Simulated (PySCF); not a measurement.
# C7H8FN: geometry, NMR shifts, spin-spin couplings and electronic excitations

What NMR shifts, spin-spin couplings and electronic excitations should C7H8FN (`NCc1ccc(F)cc1`) show?

Computed with PySCF 2.14.0, with density-fitted response routines of our own, on a single molecule in the gas phase. Atoms are numbered from 0 throughout.

## 1. The starting structure

17 atoms, charge 0, multiplicity 1; geometry from: GFN2-xTB.

Bonds of the start (Å): N0–C1 1.46, C1–C2 1.51, C2–C3 1.39, C3–C4 1.38, C4–C5 1.38, C5–F6 1.35, C5–C7 1.38, C7–C8 1.38, C8–C2 1.39, N0–H9 1.01, N0–H10 1.01, C1–H11 1.09, C1–H12 1.09, C3–H13 1.08, C4–H14 1.08, C7–H15 1.08, C8–H16 1.08.

## 2. Relaxing the molecule at PBE0-D3(BJ)/def2-SVP

The job: settings as JSON, then the geometry in Å.

```
{"job": {"xc": "PBE0", "basis": "def2-SVP", "d3": "d3bj", "grid": 1, "kind": "geom"}, "charge": 0, "multiplicity": 1}
N      2.711371     0.061799     0.151584
C      1.654776    -0.005573    -0.850963
C      0.268700    -0.011792    -0.250935
C     -0.389950     1.183532     0.014561
C     -1.628107     1.191853     0.630860
C     -2.200662    -0.016165     0.983581
F     -3.412516    -0.018968     1.580140
C     -1.569359    -1.221786     0.739761
C     -0.331722    -1.208889     0.122658
H      2.645519    -0.731693     0.781068
H      2.608458     0.903226     0.709776
H      1.816553    -0.914718    -1.435692
H      1.775776     0.856675    -1.511640
H      0.067997     2.120265    -0.269083
H     -2.149704     2.113485     0.835913
H     -2.046039    -2.145326     1.028306
H      0.171909    -2.143896    -0.076527
```

**Question.** This job is followed by: GIAO PBE0/pcSseg-1 NMR shielding, non-relativistic, gas phase; B3LYP/pcJ-1 indirect spin-spin coupling, non-relativistic, gas phase; TDDFT CAM-B3LYP/def2-SVPD, vertical, gas phase, core orbitals frozen in the response; GIAO B97-2/pcSseg-1 NMR shielding, non-relativistic, gas phase. What will the session give for the following? point group; rotational constants (main isotopes); ¹³C shifts against TMS (PBE0/pcSseg-1, means over atoms taken as alike); ¹H shifts against TMS (PBE0/pcSseg-1, means over atoms taken as alike); ¹⁵N shifts against NH3 (PBE0/pcSseg-1); ¹⁹F shifts against CFCl3 (PBE0/pcSseg-1); largest coupling of the table (B3LYP/pcJ-1); lowest singlet (CAM-B3LYP/def2-SVPD); brightest single state of those computed; lowest triplet; vertical ionisation energy (ΔSCF); range of the shift of C2.

The runs gave:

| quantity | value |
| --- | --- |
| point group | Cs |
| rotational constants (main isotopes) | 4.50, 0.93, 0.82 GHz |
| ¹³C shifts against TMS (PBE0/pcSseg-1, means over atoms taken as alike) | 169.3, 147.3, 134.8, 121.2, 51.4 ppm |
| ¹H shifts against TMS (PBE0/pcSseg-1, means over atoms taken as alike) | 7.28, 7.13, 3.55, 0.34 ppm |
| ¹⁵N shifts against NH3 (PBE0/pcSseg-1) | 58.4 ppm |
| ¹⁹F shifts against CFCl3 (PBE0/pcSseg-1) | -114.1 ppm |
| measured, and computed on the same scale | F6 δ -116.7, -114.1 ppm |
| largest coupling of the table (B3LYP/pcJ-1) | ¹J(C,F) C5–F6, -314.0 Hz |
| lowest singlet (CAM-B3LYP/def2-SVPD) | 5.27 eV (235 nm), f = 0.017 |
| brightest single state of those computed | state 6, 7.03 eV, f = 0.493 |
| lowest triplet | 4.03 eV |
| vertical ionisation energy (ΔSCF) | 8.88 eV |
| range of the shift of C2 | 144.0 to 147.3 ppm |

**Reading.** Over 8 steps the energy fell by 0.049 eV; of the close pairs, C5–F6 changed most, 1.351 to 1.333 Å. At PBE0/pcSseg-1: The widest tensor belongs to C2: span 228 ppm, with a paramagnetic part of -226 ppm. The one measured ¹⁹F shift is missed by +2.6 ppm (computed less measured, unscaled). Vibration, temperature and solvent are missing from the calculation, and it holds one conformer, so part of the miss against the measured shifts is not the functional's. In the run at B3LYP/pcJ-1, the largest coupling of the table is C5–F6, -314.0 Hz, of which the Fermi-contact term gives -307.9 Hz. Couplings across rotatable bonds belong to this one conformer; where others are populated, the observed values are averages. The first singlet state (HOMO→LUMO 0.67, HOMO−2→LUMO+1 0.23) lies at 5.27 eV and is weak; of the 10 states computed, the strongest absorption comes from state 6 at 7.03 eV. The lowest triplet lies 1.24 eV below the lowest singlet (triplets in Tamm-Dancoff, singlets in full TDDFT). The orbital energy would give 8.17 eV for ionisation, ΔSCF gives 8.88 eV. In ppm, C2 moves most: its shift spreads over 3.3 ppm, from 144.0 (B97-2/pcSseg-1) to 147.3 (PBE0/pcSseg-1).

**Sources of the measured values.**

From G. Saielli, R. Bini, A. Bagno, Computational 19F NMR. 2. Organic compounds, RSC Adv. 2014, ESI (exp. from Berger-Braun-Kalinowski 1994 and Everett 1995): ¹⁹F shift of F6 against CFCl3 (phase not stated) -116.7 ppm.

Wall-clock times with 17 atoms in the input: B97-2/pcSseg-1 NMR shielding, 24 s; PBE0/pcSseg-1 NMR shielding, 28 s; B3LYP/pcJ-1 indirect spin-spin coupling, 80 s; PBE0-D3(BJ)/def2-SVP geometry optimisation, 1.8 min; TDDFT CAM-B3LYP/def2-SVPD, 5.1 min. They ran on one thread (processor not recorded). This isn't a like-for-like benchmark.
